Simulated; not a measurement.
# C2H9NSi2: one molecule under many settings, part 2 of 2

Gaussian basis; the settings change from run to run.

**7. B3LYP5/def2-TZVP**

Contents of in.yaml:

```yaml
crystal:
  periodic: [false, false, false]
  atoms:
    - {symbol: C, position_ang: [-1.392204, 0.517704, 0.912871]}
    - {symbol: C, position_ang: [-0.119656, 0.879004, 0.701431]}
    - {symbol: N, position_ang: [0.519586, 1.886304, 1.405070]}
    - {symbol: Si, position_ang: [0.859455, 0.109404, -0.706207]}
    - {symbol: Si, position_ang: [-0.052856, -1.936649, -1.370674]}
    - {symbol: H, position_ang: [-1.876582, -0.222857, 0.291015]}
    - {symbol: H, position_ang: [-1.996278, 0.969558, 1.696122]}
    - {symbol: H, position_ang: [1.517994, 1.804076, 1.500453]}
    - {symbol: H, position_ang: [0.069410, 2.190026, 2.255875]}
    - {symbol: H, position_ang: [2.260161, -0.103595, -0.230657]}
    - {symbol: H, position_ang: [0.943518, 1.050445, -1.858099]}
    - {symbol: H, position_ang: [0.714141, -2.472670, -2.528001]}
    - {symbol: H, position_ang: [0.014163, -2.920270, -0.257418]}
    - {symbol: H, position_ang: [-1.473949, -1.779783, -1.782881]}
basis:
  gaussian: {orbitals: def2-TZVP}
hamiltonian: {xc: {name: B3LYP5}}
```

Started as:

```sh
> dft run in.yaml --threads 4 --pin off --events-out ev --progress --plain --max-ram 10444MiB
```

Standard output, shortened:

```text
Functional definition: B3LYP5
  name "B3LYP5"
  cite "Stephens, Devlin, Chabalowski & Frisch, J. Phys. Chem. 98, 11623 (1994) doi:10.1021/j100096a001"
  cite "Becke, Phys. Rev. A 38, 3098 (1988) doi:10.1103/PhysRevA.38.3098"
  cite "Lee, Yang & Parr, Phys. Rev. B 37, 785 (1988) doi:10.1103/PhysRevB.37.785"
  cite "Vosko, Wilk & Nusair, Can. J. Phys. 58, 1200 (1980) doi:10.1139/p80-159"
[...]
1433 factors; their error is unknown
[...]
mean field -19462.81675959 eV, -715.2453235439 hartree, gradient 2.6e-5 eV, S^2 0.000000; 0 other end points of the search recorded, 0 dependent functions left out
reference -19462.81707456 eV, -715.2453351190 hartree; 28, 28 occupied and 193, 193 virtual orbitals, 1433 factors
Total energy: -19462.81707456 eV, -715.2453351190 hartree
```

Wall time 2.2 s (4 threads of Arm Neoverse V2, shared host).

**8. B97M-V/aug-cc-pVTZ**

This run has atoms shaken by 0.03 Å, relativity set to scalar.

Contents of in.yaml:

```yaml
crystal:
  periodic: [false, false, false]
  atoms:
    - {symbol: C, position_ang: [-1.322153, 0.531650, 0.938402]}
    - {symbol: C, position_ang: [-0.127151, 0.914683, 0.686211]}
    - {symbol: N, position_ang: [0.526443, 1.876097, 1.431201]}
    - {symbol: Si, position_ang: [0.823819, 0.099750, -0.693368]}
    - {symbol: Si, position_ang: [-0.087086, -1.902630, -1.318952]}
    - {symbol: H, position_ang: [-1.845053, -0.219762, 0.281934]}
    - {symbol: H, position_ang: [-1.994902, 0.963485, 1.705706]}
    - {symbol: H, position_ang: [1.533476, 1.811167, 1.440775]}
    - {symbol: H, position_ang: [0.065434, 2.163855, 2.224179]}
    - {symbol: H, position_ang: [2.246482, -0.098826, -0.221609]}
    - {symbol: H, position_ang: [0.950088, 0.990283, -1.844995]}
    - {symbol: H, position_ang: [0.732427, -2.525144, -2.522603]}
    - {symbol: H, position_ang: [-0.002397, -2.911486, -0.285520]}
    - {symbol: H, position_ang: [-1.468935, -1.746470, -1.784339]}
basis:
  gaussian: {orbitals: aug-cc-pVTZ}
hamiltonian: {xc: {name: B97M-V}, pseudopotentials: {relativity: scalar}}
output: {forces: true}
```

The command is unchanged.

Standard output, shortened:

```text
Functional definition: B97M-V
  name "B97M-V"
  cite "Mardirossian & Head-Gordon, J. Chem. Phys. 142, 074111 (2015) doi:10.1063/1.4907719"
  cite "Becke, J. Chem. Phys. 107, 8554 (1997) doi:10.1063/1.475007"
  cite "Vydrov & Van Voorhis, J. Chem. Phys. 133, 244103 (2010) doi:10.1063/1.3521275"
  # Of w^i u^j: cxij and so on, Table III.
[...]
  gx(w, u) = cx00 + cx01*u + cx02*u^2 + (cx10 + cx11*u)*w
  gss(w, u) = css00 + css02*u^2 + css10*w + (css32*w^3 + css42*w^4)*u^2
  gos(w, u) = cos00 + cos01*u + cos03*u^3 + cos10*w + cos32*w^3*u^2
[...]
      + integral(e_c_pw_mod_opposite_spin*gos(b97_w_opposite, b97_u_opposite)) + vv10(b, c)
1843 factors; their error is unknown
[...]
mean field -19493.76542254 eV, -716.3826659297 hartree, gradient 5.7e-5 eV, S^2 0.000000; 0 other end points of the search recorded, 0 dependent functions left out
[...]
Atom 4 at    -0.087086    -1.902630    -1.318952 Å, force     0.857799    -0.685641    -1.617979 eV/Å
Atom 5 at    -1.845053    -0.219762     0.281934 Å, force     0.697769     0.996318     0.875697 eV/Å
Atom 6 at    -1.994902     0.963485     1.705706 Å, force     0.718564    -0.261398    -0.397900 eV/Å
Atom 7 at     1.533476     1.811167     1.440775 Å, force    -0.497768     0.220515     0.375869 eV/Å
Atom 8 at     0.065434     2.163855     2.224179 Å, force    -0.638042     0.696592     1.970178 eV/Å
Atom 9 at     2.246482    -0.098826    -0.221609 Å, force    -0.244400    -0.022935    -0.026784 eV/Å
Atom 10 at     0.950088     0.990283    -1.844995 Å, force    -0.019104     0.311776    -0.430376 eV/Å
Atom 11 at     0.732427    -2.525144    -2.522603 Å, force    -0.629986     0.634524     0.904625 eV/Å
Atom 12 at    -0.002397    -2.911486    -0.285520 Å, force    -0.087909    -0.396557     0.617168 eV/Å
Atom 13 at    -1.468935    -1.746470    -1.784339 Å, force    -0.345990     0.009993    -0.041936 eV/Å
Dipole moment:     0.054791     0.148803     0.319909 e Å
```

It took 26 s on 4 threads of Arm Neoverse V2, shared host; peak memory 1.2 GiB.

Largest force 5.523 eV/Å, dipole 1.71 D.

**9. PBE0-DH/6-31G**

Options: atoms shaken by 0.08 Å.

Contents of in.yaml:

```yaml
crystal:
  periodic: [false, false, false]
  atoms:
    - {symbol: C, position_ang: [-1.428816, 0.566522, 0.907461]}
    - {symbol: C, position_ang: [-0.030496, 0.847855, 0.775435]}
    - {symbol: N, position_ang: [0.655727, 1.959435, 1.457895]}
    - {symbol: Si, position_ang: [0.829720, 0.138774, -0.700025]}
    - {symbol: Si, position_ang: [-0.133642, -2.038938, -1.327281]}
    - {symbol: H, position_ang: [-1.910699, -0.227293, 0.352556]}
    - {symbol: H, position_ang: [-2.024035, 0.794653, 1.627270]}
    - {symbol: H, position_ang: [1.445803, 1.751997, 1.578534]}
    - {symbol: H, position_ang: [0.096072, 2.117042, 2.117892]}
    - {symbol: H, position_ang: [2.469504, -0.217818, -0.314834]}
    - {symbol: H, position_ang: [1.005299, 1.052780, -1.884050]}
    - {symbol: H, position_ang: [0.794400, -2.480041, -2.555451]}
    - {symbol: H, position_ang: [0.097412, -2.980561, -0.204614]}
    - {symbol: H, position_ang: [-1.267554, -1.756828, -1.780032]}
basis:
  gaussian: {orbitals: 6-31G}
hamiltonian: {xc: {name: PBE0-DH}}
output: {forces: true}
```

The command is unchanged.

Standard output, shortened:

```text
Functional definition: PBE0-DH
  name "PBE0-DH"
  cite "Brémond & Adamo, J. Chem. Phys. 135, 024106 (2011) doi:10.1063/1.3604569"
  cite "Perdew, Burke & Ernzerhof, Phys. Rev. Lett. 77, 3865 (1996) doi:10.1103/PhysRevLett.77.3865"
[...]
954 factors; integrals over basis functions are off by at most 2.2e-4 eV
[...]
mean field -19441.58129060 eV, -714.4649344525 hartree, gradient 9.9e-7 eV, S^2 0.000000; 0 other end points of the search recorded, 0 dependent functions left out
13 core orbitals not correlated: weight in the atoms' cores, before any rotation towards them, 1.000 or more for the frozen orbitals, at most 0.000 for the correlated occupied ones
reference -19441.58131026 eV, -714.4649351748 hartree; 15, 15 occupied and 43, 43 virtual orbitals, 954 factors
second order -13.98560264 eV of doubles, -0.00000000 eV of singles
[...]
Atom 4 at    -0.133642    -2.038938    -1.327281 Å, force     8.555529    -0.274069     1.289077 eV/Å
Atom 5 at    -1.910699    -0.227293     0.352556 Å, force     0.577025    -0.079599    -0.661843 eV/Å
Atom 6 at    -2.024035     0.794653     1.627270 Å, force    -3.503359     2.655859     5.037189 eV/Å
Atom 7 at     1.445803     1.751997     1.578534 Å, force    15.456748    -3.086435     2.746567 eV/Å
Atom 8 at     0.096072     2.117042     2.117892 Å, force    -4.816202     3.057168     7.567753 eV/Å
Atom 9 at     2.469504    -0.217818    -0.314834 Å, force    -2.148923     0.540768    -0.303579 eV/Å
Atom 10 at     1.005299     1.052780    -1.884050 Å, force    -0.248178     0.056983     0.147413 eV/Å
Atom 11 at     0.794400    -2.480041    -2.555451 Å, force    -0.863355     0.231077     1.087464 eV/Å
Atom 12 at     0.097412    -2.980561    -0.204614 Å, force    -0.359658    -0.199792     0.105207 eV/Å
Atom 13 at    -1.267554    -1.756828    -1.780032 Å, force    -7.090193     1.108991    -2.434559 eV/Å
Dipole moment:    -0.237706    -0.117691     0.377653 e Å
```

It took 2.7 s on 4 threads of Arm Neoverse V2, shared host.

Largest force 15.999 eV/Å, dipole 2.22 D.

**10. r2SCAN50/x2c-TZVPPall**

This run has D3(BJ) with three-body dispersion, high accuracy.

Contents of in.yaml:

```yaml
crystal:
  periodic: [false, false, false]
  atoms:
    - {symbol: C, position_ang: [-1.392204, 0.517704, 0.912871]}
    - {symbol: C, position_ang: [-0.119656, 0.879004, 0.701431]}
    - {symbol: N, position_ang: [0.519586, 1.886304, 1.405070]}
    - {symbol: Si, position_ang: [0.859455, 0.109404, -0.706207]}
    - {symbol: Si, position_ang: [-0.052856, -1.936649, -1.370674]}
    - {symbol: H, position_ang: [-1.876582, -0.222857, 0.291015]}
    - {symbol: H, position_ang: [-1.996278, 0.969558, 1.696122]}
    - {symbol: H, position_ang: [1.517994, 1.804076, 1.500453]}
    - {symbol: H, position_ang: [0.069410, 2.190026, 2.255875]}
    - {symbol: H, position_ang: [2.260161, -0.103595, -0.230657]}
    - {symbol: H, position_ang: [0.943518, 1.050445, -1.858099]}
    - {symbol: H, position_ang: [0.714141, -2.472670, -2.528001]}
    - {symbol: H, position_ang: [0.014163, -2.920270, -0.257418]}
    - {symbol: H, position_ang: [-1.473949, -1.779783, -1.782881]}
basis:
  gaussian: {orbitals: x2c-TZVPPall}
hamiltonian: {xc: {name: r2SCAN50}, dispersion: d3bjatm}
accuracy: high
```

The command is unchanged.

Standard output, shortened:

```text
Functional definition: r2SCAN50
  name "r2SCAN50"
  cite "Bursch, Neugebauer, Ehlert & Grimme, J. Chem. Phys. 156, 134105 (2022) doi:10.1063/5.0086040"
  cite "Furness, Kaplan, Ning, Perdew & Sun, J. Phys. Chem. Lett. 11, 8208 (2020) doi:10.1021/acs.jpclett.0c02405"
  cite "Furness, Kaplan, Ning, Perdew & Sun, J. Phys. Chem. Lett. 11, 9248 (2020) doi:10.1021/acs.jpclett.0c03077"
  parent r2scan
[...]
5423 factors; integrals over basis functions are off by at most 2.9e-8 eV
[...]
mean field -19496.84976080 eV, -716.4960132698 hartree, gradient 2.6e-8 eV, S^2 0.000000; 0 other end points of the search recorded, 0 dependent functions left out
reference -19496.84976147 eV, -716.4960132945 hartree; 28, 28 occupied and 275, 275 virtual orbitals, 5423 factors
Total energy: -19496.98173563 eV, -716.5008632553 hartree
Relativity: scalar
```

It took 31 s on 4 threads of Arm Neoverse V2, shared host; peak memory 2.9 GiB.

**11. The runs in one table**

```csv
level,charge,multiplicity,geometry,functions,energy (eV),time
B3LYP5/pcseg-2,0,1,relaxed,284,-19463.276,4.4 s
B2PLYP/ANO-RCC-VTZP,0,1,relaxed,284,-19492.319,8 s
r2SCAN50/def2-TZVP,0,1,relaxed,221,-19462.403,5.5 s
LC-wPBE/ANO-RCC-VTZP,0,1,relaxed,284,-19495.030,14 s
PBE/STO-3G,0,3,relaxed,42,-19218.915,0.9 s
B3LYP5/def2-TZVP,0,1,relaxed,221,-19462.817,2.2 s
B97M-V/aug-cc-pVTZ,0,1,shaken,445,-19493.766,26 s
PBE0-DH/6-31G,0,1,shaken,71,-19443.330,2.7 s
r2SCAN50/x2c-TZVPPall,0,1,relaxed,303,-19496.982,31 s
```

**12. What came out**

This closing draws on all 2 parts.

```
                                         quantity                        value
                                             runs                            9
                                         quickest            PBE/STO-3G, 0.9 s
                                          slowest  r2SCAN50/x2c-TZVPPall, 31 s
spread of total energies, same state and geometry                      34.6 eV
                  dipole, same state and geometry               1.45 to 1.53 D
```

What this shows: r2SCAN50/x2c-TZVPPall took 34 times as long as PBE/STO-3G. The jobs differ in tasks and options as well as level. Total energies at one charge and spin differ by 35 eV between levels, so only differences within one level mean anything. Some of these runs are scalar-relativistic and others not, which shifts the totals of all-electron atoms past neon by eV; core potentials, where a basis has them, take the core out of the total altogether. At the PBE0-D4/def2-TZVP geometry and in the same state, runs without warnings or point charges leave forces up to 0.49 eV/Å (LC-wPBE/ANO-RCC-VTZP), against 16.0 eV/Å where the atoms were moved.
